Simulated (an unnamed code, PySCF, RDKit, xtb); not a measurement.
# CH2Br2: from the formula to a structure, part 2 of 2

Task: start from the formula CH2Br2, draw up candidate structures, narrow them down in stages, and characterise the one that lies lowest at 298.15 K.

xtb, the unnamed code and PySCF; isolated molecules.

## (12) Free energies and the winner

Energies in kcal/mol from c065; G adds the thermal terms to the CCSD(T)/def2-TZVPP energy.

```
label           SMILES     spin  B3LYP-D3(BJ)/def2-SVP  HF/def2-TZVPP  MP2/def2-TZVPP  CCSD(T)/def2-TZVPP     G  share at equilibrium     T1
 c065            BrCBr  singlet                    0.0            0.0             0.0                 0.0   0.0               100.0 %  0.007
 c398  [CH2][Br][Br] ‡  singlet                   52.0           73.9            56.8                55.0  52.5               < 0.1 %  0.019
c398t     [Br].[CH2]Br  triplet                   59.2           41.5            72.3                66.5  60.6               < 0.1 %  0.013
```

‡ marks the bonded skeleton alone, with all bonds drawn single: no Lewis structure was assigned that passes a check against the bond lengths.

Lowest found: c065, `BrCBr`, a singlet of point group C2v. Bond lengths: C1–Br2 1.943 Å, C1–Br3 1.943 Å, C1–H4 1.093 Å, C1–H5 1.093 Å. Angles: Br2–C1–Br3 114.3°, Br2–C1–H4 107.7°, Br2–C1–H5 107.7°, Br3–C1–H4 107.7°, Br3–C1–H5 107.7°, H4–C1–H5 111.7°.

```xyz
5

C     0.7866   -0.2732   -0.3771
Br   -0.3692    1.1081    0.3526
Br    2.1746   -0.8797    0.8402
H     1.2772    0.1372   -1.2640
H     0.1606   -1.1350   -0.6246
```

## (13) Density, orbitals and dipole (PBE0/def2-TZVPD)

Contents of input.yaml:

```yaml
crystal:
  periodic: [false, false, false]
  atoms:
    - {symbol: C, position_ang: [0.786570, -0.273224, -0.377150]}
    - {symbol: Br, position_ang: [-0.369239, 1.108057, 0.352581]}
    - {symbol: Br, position_ang: [2.174613, -0.879693, 0.840208]}
    - {symbol: H, position_ang: [1.277244, 0.137155, -1.263985]}
    - {symbol: H, position_ang: [0.160633, -1.134986, -0.624574]}
basis:
  gaussian:
    orbitals: def2-TZVPD
hamiltonian:
  xc: pbe0
output: {forces: true, orbitals: {seedname: orbitals}}
```

Command:

```sh
$ dft run input.yaml --threads 2 --pin off --max-ram 4350MiB --events-out events.jsonl --progress --plain --runs-dir runs
```

Log, cut to the lines that bear on the results:

```text
Warning: RAYON_NUM_THREADS=2 ignored (pool sized by the plan → 2); use --threads N
Functional definition: PBE0
  name "PBE0"
[...]
1220 factors; their error is unknown
[...]
mean field -141145.11050703 eV, -5186.9871395411 hartree, gradient 6.0e-5 eV, S^2 0.000000; 0 other end points of the search recorded, 0 dependent functions left out
[...]
reference -141145.11054648 eV, -5186.9871409909 hartree; 39, 39 occupied and 130, 130 virtual orbitals, 1220 factors
Total energy: -141145.11054648 eV, -5186.9871409909 hartree
Atom 0 at     0.786570    -0.273224    -0.377150 Å, force    -0.006974    -0.024071    -0.060070 eV/Å
Atom 1 at    -0.369239     1.108057     0.352581 Å, force     0.276885    -0.306855    -0.126978 eV/Å
Atom 2 at     2.174613    -0.879693     0.840208 Å, force    -0.321025     0.160287    -0.241711 eV/Å
Atom 3 at     1.277244     0.137155    -1.263985 Å, force    -0.124749    -0.085922     0.300450 eV/Å
Atom 4 at     0.160633    -1.134986    -0.624574 Å, force     0.175864     0.256562     0.128309 eV/Å
Dipole moment:    -0.034292    -0.114374    -0.287439 e Å
```

It took 3.3 s on 2 threads of Intel Xeon Platinum 8559C (Emerald Rapids), shared host; peak memory 0.48 GiB.

## (14) Frequencies after a tight-binding relaxation (GFN2-xTB)

Contents of start.xyz:

```xyz
5
c065
C      0.786570    -0.273224    -0.377150
Br    -0.369239     1.108057     0.352581
Br     2.174613    -0.879693     0.840208
H      1.277244     0.137155    -1.263985
H      0.160633    -1.134986    -0.624574
```

Command:

```sh
$ xtb start.xyz --gfn 2 --ohess tight
```

Log, cut to the lines that bear on the results:

```text
* xtb version 6.7.1
[...]
          :  # basis functions                  26          :
[...]
          :  # electrons                        20          :
[...]
          :  Hamiltonian                  GFN2-xTB          :
[...]
          :  net charge                          0          :
          :  unpaired electrons                  0          :
[...]
   *** convergence criteria satisfied after 12 iterations ***
[...]
   *** GEOMETRY OPTIMIZATION CONVERGED AFTER 4 ITERATIONS ***
[...]
   *** convergence criteria satisfied after 3 iterations ***
[...]
         ::                     SUMMARY                     ::
         :::::::::::::::::::::::::::::::::::::::::::::::::::::
         :: total energy             -11.309311161330 Eh    ::
         :: gradient norm              0.000155695650 Eh/a0 ::
         :: HOMO-LUMO gap              4.440429661005 eV    ::
         ::.................................................::
         :: SCC energy               -11.353648768492 Eh    ::
         :: -> isotropic ES            0.008056288609 Eh    ::
         :: -> anisotropic ES          0.003711698627 Eh    ::
         :: -> anisotropic XC         -0.000773334911 Eh    ::
         :: -> dispersion             -0.002805010633 Eh    ::
         :: repulsion energy           0.044337607162 Eh    ::
         :: add. restraining           0.000000000000 Eh    ::
         :: total charge               0.000000000000 e     ::
         :::::::::::::::::::::::::::::::::::::::::::::::::::::
[...]
        10        2.0000           -0.4313657             -11.7381 (HOMO)
        11                         -0.2681829              -7.2976 (LUMO)
[...]
     #   Z          covCN         q      C6AA      α(0)
     1   6 C        3.680     0.081    19.432     6.314
     2  35 Br       1.175    -0.127   188.542    22.140
     3  35 Br       1.175    -0.127   188.542    22.140
     4   1 H        0.927     0.086     1.918     2.166
     5   1 H        0.927     0.086     1.918     2.166
[...]
          | TOTAL ENERGY              -11.309311161331 Eh   |
          | TOTAL ENTHALPY            -11.277685713717 Eh   |
          | TOTAL FREE ENERGY         -11.311250308480 Eh   |
          | GRADIENT NORM               0.000155737838 Eh/α |
[...]
```

## (15) Electronic excitations (TD-PBE0/def2-SVPD)

An in-house driver calls PySCF's response routines at TD-PBE0/def2-SVPD; it has no typed input.

Log:

```text
coarse grid: 24792 points
cycle   1  E = -5186.3078787450  dE = -2.001e+00  |g| = 2.572e-01  |ddm| = 2.599e+00
cycle   2  E = -5186.2844531928  dE =  2.343e-02  |g| = 3.841e-01  |ddm| = 7.170e-01
cycle   3  E = -5186.3246267702  dE = -4.017e-02  |g| = 5.282e-02  |ddm| = 4.436e-01
cycle   4  E = -5186.3250313623  dE = -4.046e-04  |g| = 7.174e-03  |ddm| = 4.420e-02
cycle   5  E = -5186.3250381310  dE = -6.769e-06  |g| = 1.590e-03  |ddm| = 9.194e-03
final grid: 48104 points
cycle   6  E = -5186.3250068488  dE = -2.786e-07  |g| = 1.409e-03  |ddm| = 4.130e-03
cycle   7  E = -5186.3250068933  dE = -4.451e-08  |g| = 1.291e-03  |ddm| = 2.900e-03
cycle   8  E = -5186.3250071668  dE = -2.735e-07  |g| = 2.758e-04  |ddm| = 1.386e-03
cycle   9  E = -5186.3250071869  dE = -2.015e-08  |g| = 1.823e-05  |ddm| = 3.006e-04
cycle  10  E = -5186.3250071870  dE = -1.000e-10  |g| = 2.304e-06  |ddm| = 3.131e-05
converged SCF energy = -5186.3250071870

Static polarisability (au): isotropic 58.141, principal 46.632 50.861 76.931

Singlet excitations
state   eV       nm        f      main configurations
  1   5.4777    226.3   0.00014   H-1->L 0.98
  2   5.5849    222.0   0.03488   H->L 0.95
  3   5.8356    212.5   0.00000   H-2->L 0.95
  4   6.0134    206.2   0.00121   H-3->L 0.94
  5   6.7149    184.6   0.00369   H->L+1 0.93
  6   6.7306    184.2   0.00000   H-1->L+1 0.94
  7   7.1188    174.2   0.01021   H-2->L+1 0.96
  8   7.3671    168.3   0.03355   H-3->L+1 0.79, H->L+2 0.15

Triplet excitations (Tamm-Dancoff, eV): 4.8525 4.9347 5.2180
```

The roots found:

```
excited state  energy (eV)  strength
            1        5.478    0.0001
            2        5.585    0.0349
            3        5.836    0.0000
            4        6.013    0.0012
            5        6.715    0.0037
            6        6.731    0.0000
            7        7.119    0.0102
            8        7.367    0.0336
```

## (16) NMR shieldings (GIAO PBE0/pcSseg-1)

An in-house driver calls PySCF's response routines at GIAO PBE0/pcSseg-1; it has no typed input.

Log:

```text
coarse grid: 24792 points
cycle   1  E = -5186.3820015293  dE = -2.267e+00  |g| = 9.655e-01  |ddm| = 2.176e+00
cycle   2  E = -5186.3740081074  dE =  7.993e-03  |g| = 5.391e-01  |ddm| = 5.263e-01
cycle   3  E = -5186.3945833967  dE = -2.058e-02  |g| = 2.579e-01  |ddm| = 4.847e-01
cycle   4  E = -5186.4121154188  dE = -1.753e-02  |g| = 6.970e-02  |ddm| = 2.389e-01
cycle   5  E = -5186.4129161754  dE = -8.008e-04  |g| = 4.306e-03  |ddm| = 5.007e-02
cycle   6  E = -5186.4129193222  dE = -3.147e-06  |g| = 1.094e-03  |ddm| = 6.855e-03
final grid: 48104 points
cycle   7  E = -5186.4128894028  dE =  8.299e-09  |g| = 1.291e-03  |ddm| = 2.632e-03
cycle   8  E = -5186.4128891530  dE =  2.498e-07  |g| = 1.714e-03  |ddm| = 2.580e-03
cycle   9  E = -5186.4128896888  dE = -5.358e-07  |g| = 2.521e-04  |ddm| = 1.429e-03
cycle  10  E = -5186.4128897049  dE = -1.615e-08  |g| = 2.388e-05  |ddm| = 2.111e-04
cycle  11  E = -5186.4128897051  dE = -1.710e-10  |g| = 1.158e-06  |ddm| = 2.698e-05
converged SCF energy = -5186.4128897051

GIAO shielding tensors (ppm)
atom      isotropic    diamagn.    paramagn.     s11        s22        s33       span
  0 C      122.959     242.273    -119.313     62.384    150.989    155.505     93.121
  1 Br    2036.690    3121.181   -1084.491   1320.471   1842.403   2947.198   1626.727
  2 Br    2036.667    3120.125   -1083.458   1320.436   1842.351   2947.214   1626.777
  3 H       25.887      26.662      -0.775     16.862     27.738     33.061     16.200
  4 H       25.887      26.913      -1.026     16.862     27.738     33.062     16.200
```

Isotropic shieldings, averaged over atoms that the bond graph makes equivalent (absolute, not shifts; non-relativistic, which misses 10 ppm and more beside bromine and heavier atoms):

```
   atoms  shielding (ppm)
      C1            123.0
Br2, Br3           2036.7
  H4, H5            25.89
```

## (17) The cation at the same geometry (PBE0/def2-TZVPD)

Edit input.yaml of step 13 so:

```diff
@@ -9,6 +9,5 @@
 basis:
-  gaussian:
-    orbitals: def2-TZVPD
-hamiltonian:
-  xc: pbe0
-output: {forces: true, orbitals: {seedname: orbitals}}
+  gaussian: {orbitals: def2-TZVPD}
+total_charge: 1
+magnetization: {spin_polarized: true, initial_magnetization: 1}
+hamiltonian: {xc: {name: PBE0}}
```

Command:

```sh
$ dft run input.yaml --threads 2 --pin off --max-ram 4350MiB --events-out events.jsonl --progress --plain --runs-dir runs
```

Log:

```text
Warning: RAYON_NUM_THREADS=2 ignored (pool sized by the plan → 2); use --threads N
Functional definition: PBE0
  name "PBE0"
  parameter a = 0.25
  parameter kappa = 0.804
  parameter beta = 0.06672455060314922
  exchange = (1 - a)*pbe_x(kappa = kappa, mu = beta*pi^2/3) + a*exact_x
  correlation = pbe_c(beta = beta)
1220 factors; their error is unknown
mean field evaluation 1: about -141127.5853 eV, gradient 3.8e1 eV
mean field evaluation 2: about -141108.5474 eV, gradient 6.2e1 eV
mean field evaluation 4: about -141134.0143 eV, gradient 3.9e0 eV
mean field evaluation 8: about -141134.0693 eV, gradient 9.2e-2 eV
mean field evaluation 16: about -141134.6950 eV, gradient 3.8e-4 eV
mean field evaluation 32: about -141134.6954 eV, gradient 1.8e-1 eV
mean field evaluation 64: about -141134.6886 eV, gradient 8.9e-1 eV
mean field -141134.69559137 eV, -5186.6043984501 hartree, gradient 9.2e-6 eV, S^2 0.757800; 10 other end points of the search recorded, 0 dependent functions left out
reference -141134.69561663 eV, -5186.6043993786 hartree; 39, 38 occupied and 130, 131 virtual orbitals, 1220 factors
Total energy: -141134.69561663 eV, -5186.6043993786 hartree
```

Wall time 49 s (2 threads of Intel Xeon Platinum 8559C (Emerald Rapids), shared host); peak memory 1 GiB.

Difference from the parent: 10.41 eV.

## (18) The anion at the same geometry (PBE0/def2-TZVPD)

Contents of input.yaml:

```yaml
crystal:
  periodic: [false, false, false]
  atoms:
    - symbol: C
      position_ang: [0.786570, -0.273224, -0.377150]
    - symbol: Br
      position_ang: [-0.369239, 1.108057, 0.352581]
    - symbol: Br
      position_ang: [2.174613, -0.879693, 0.840208]
    - symbol: H
      position_ang: [1.277244, 0.137155, -1.263985]
    - symbol: H
      position_ang: [0.160633, -1.134986, -0.624574]
basis:
  gaussian:
    orbitals: def2-TZVPD
hamiltonian:
  xc: {name: PBE0}
total_charge: -1
magnetization:
  spin_polarized: true
  initial_magnetization: 1
scf:
  lower_state_search: "off"
```

Command:

```sh
$ dft run input.yaml --threads 2 --pin off --max-ram 4350MiB --events-out events.jsonl --progress --plain --runs-dir runs
```

Log, cut to the lines that bear on the results:

```text
Warning: RAYON_NUM_THREADS=2 ignored (pool sized by the plan → 2); use --threads N
Functional definition: PBE0
  name "PBE0"
[...]
1220 factors; their error is unknown
[...]
mean field -141144.83673737 eV, -5186.9770786917 hartree, gradient 4.3e-6 eV, S^2 0.752776; 0 other end points of the search recorded, 0 dependent functions left out
reference -141144.83676795 eV, -5186.9770798158 hartree; 40, 39 occupied and 129, 130 virtual orbitals, 1220 factors
Total energy: -141144.83676795 eV, -5186.9770798158 hartree
Checks for a lower state left out: stability, starts, cluster_reference, orbital_swaps, neighbouring_geometries, increment
```

Wall time 3.9 s (2 threads of Intel Xeon Platinum 8559C (Emerald Rapids), shared host); peak memory 0.57 GiB.

Parent less the species with the added electron: -0.27 eV. The extra electron isn't bound at this geometry, so the number measures the basis, not the molecule.

## (19) The triplet at the same geometry (PBE0/def2-TZVPD)

Edit input.yaml of step 18 so:

```diff
@@ -14,11 +14,4 @@
 basis:
-  gaussian:
-    orbitals: def2-TZVPD
-hamiltonian:
-  xc: {name: PBE0}
-total_charge: -1
-magnetization:
-  spin_polarized: true
-  initial_magnetization: 1
-scf:
-  lower_state_search: "off"
+  gaussian: {orbitals: def2-TZVPD}
+magnetization: {spin_polarized: true, initial_magnetization: 2}
+hamiltonian: {xc: {name: PBE0}}
```

Command:

```sh
$ dft run input.yaml --threads 2 --pin off --max-ram 4350MiB --events-out events.jsonl --progress --plain --runs-dir runs
```

Log:

```text
Warning: RAYON_NUM_THREADS=2 ignored (pool sized by the plan → 2); use --threads N
Functional definition: PBE0
  name "PBE0"
  parameter a = 0.25
  parameter kappa = 0.804
  parameter beta = 0.06672455060314922
  exchange = (1 - a)*pbe_x(kappa = kappa, mu = beta*pi^2/3) + a*exact_x
  correlation = pbe_c(beta = beta)
1220 factors; their error is unknown
mean field evaluation 1: about -141135.5216 eV, gradient 3.0e1 eV
mean field evaluation 2: about -141130.1288 eV, gradient 4.2e1 eV
mean field evaluation 4: about -141139.5131 eV, gradient 1.5e0 eV
mean field evaluation 8: about -141140.1526 eV, gradient 1.7e-1 eV
mean field evaluation 16: about -141140.1528 eV, gradient 2.7e-4 eV
mean field evaluation 32: about -141140.1029 eV, gradient 1.8e-1 eV
mean field -141140.15282652 eV, -5186.8049481430 hartree, gradient 2.2e-6 eV, S^2 2.007013; 4 other end points of the search recorded, 0 dependent functions left out
reference -141140.15287957 eV, -5186.8049500926 hartree; 40, 38 occupied and 129, 131 virtual orbitals, 1220 factors
Total energy: -141140.15287957 eV, -5186.8049500926 hartree
```

Run time: 15 s. Hardware: 2 threads of Intel Xeon Platinum 8559C (Emerald Rapids), shared host; peak memory 0.99 GiB.

It lies 4.96 eV above the singlet.

## (20) Stability of the closed-shell solution (PBE0/def2-SVP)

Edit start.xyz of step 14 so:

```diff
@@ -1,3 +1,3 @@
 5
-c065
+
 C      0.786570    -0.273224    -0.377150
```

Contents of calc.py:

```python
from pyscf import gto, dft

mol = gto.M(
    atom='start.xyz',
    verbose=3,
    basis='def2-svp',
    spin=0,
    max_memory=3100,
)

ks = dft.RKS(mol)
ks.xc = 'pbe0'
ks = ks.density_fit(auxbasis='def2-universal-jkfit')
ks.max_cycle = 100
ks.grids.level = 3
ks.kernel()
if not ks.converged:
    ks = ks.newton().run(ks.mo_coeff, ks.mo_occ)

e_tot = ks.e_tot
print(f'total energy: {e_tot:.8f} hartree')
mo_i, mo_e, stable_i, stable_e = ks.stability(internal=True, external=True, return_status=True)
print('stable: internal', stable_i, 'external', stable_e)
```

Command:

```sh
$ OMP_NUM_THREADS=2 python calc.py
```

Log:

```text
converged SCF energy = -5186.31512810521
total energy: -5186.31512811 hartree
<class 'pyscf.df.df_jk.DFRKS'> wavefunction is stable in the internal stability analysis
<class 'pyscf.df.df_jk.DFRKS'> wavefunction is stable in the real -> complex stability analysis
<class 'pyscf.df.df_jk.DFRKS'> wavefunction is stable in the RHF/RKS -> UHF/UKS stability analysis
stable: internal True external True
```

## (21) Results

The summary covers parts 1 to 2.

| quantity | value |
| --- | --- |
| lowest structure found | BrCBr, singlet, C2v |
| next finalist | [CH2][Br][Br] ‡, singlet, 52.5 kcal/mol higher in G |
| share at equilibrium, among the finalists | 100.0 % |
| funnel | 7 starts, 4 minima at GFN2-xTB, 7 screening runs, 3 relaxed, 3 ranked |
| harmonic wavenumbers, lowest and highest (B3LYP-D3(BJ)/def2-SVP) | 170 and 3227 cm⁻¹ |
| rotational constants, same geometry | 0.8811, 0.03943, 0.03802 cm⁻¹ |
| dipole moment (PBE0/def2-TZVPD) | 1.50 D |
| HOMO energy (PBE0/def2-TZVPD) | -8.24 eV |
| LUMO energy (PBE0/def2-TZVPD) | -1.31 eV |
| HOMO–LUMO gap (PBE0/def2-TZVPD) | 6.92 eV |
| lowest excitation (TD-PBE0/def2-SVPD) | 5.48 eV (f = 0.000) |
| strongest of the states computed, same level | 5.58 eV (f = 0.035) |
| lowest triplet excitation, same level, Tamm-Dancoff | 4.85 eV |
| vertical ionisation energy | 10.41 eV |
| vertical electron affinity | -0.27 eV (unbound: the value depends on the basis) |
| vertical triplet less singlet | +4.96 eV |

The search ends on `BrCBr`. Among the finalists first place is clear (52.5 kcal/mol); structures outside the list aren't covered. B3LYP-D3(BJ)/def2-SVP, HF/def2-TZVPP and MP2/def2-TZVPP already put its bonding pattern lowest among the structures in one piece. A measured dipole moment is 1.43 D (NIST CCCBDB Release 22 (SRD 101), experimental dipoles). The calculated dipole moment of 1.50 D is off by +0.07 D. The search is not exhaustive (a finite list of starts, one conformer a finalist), so a lower isomer can't be ruled out.

‡ marks the bonded skeleton alone, with all bonds drawn single: no Lewis structure was assigned that passes a check against the bond lengths.
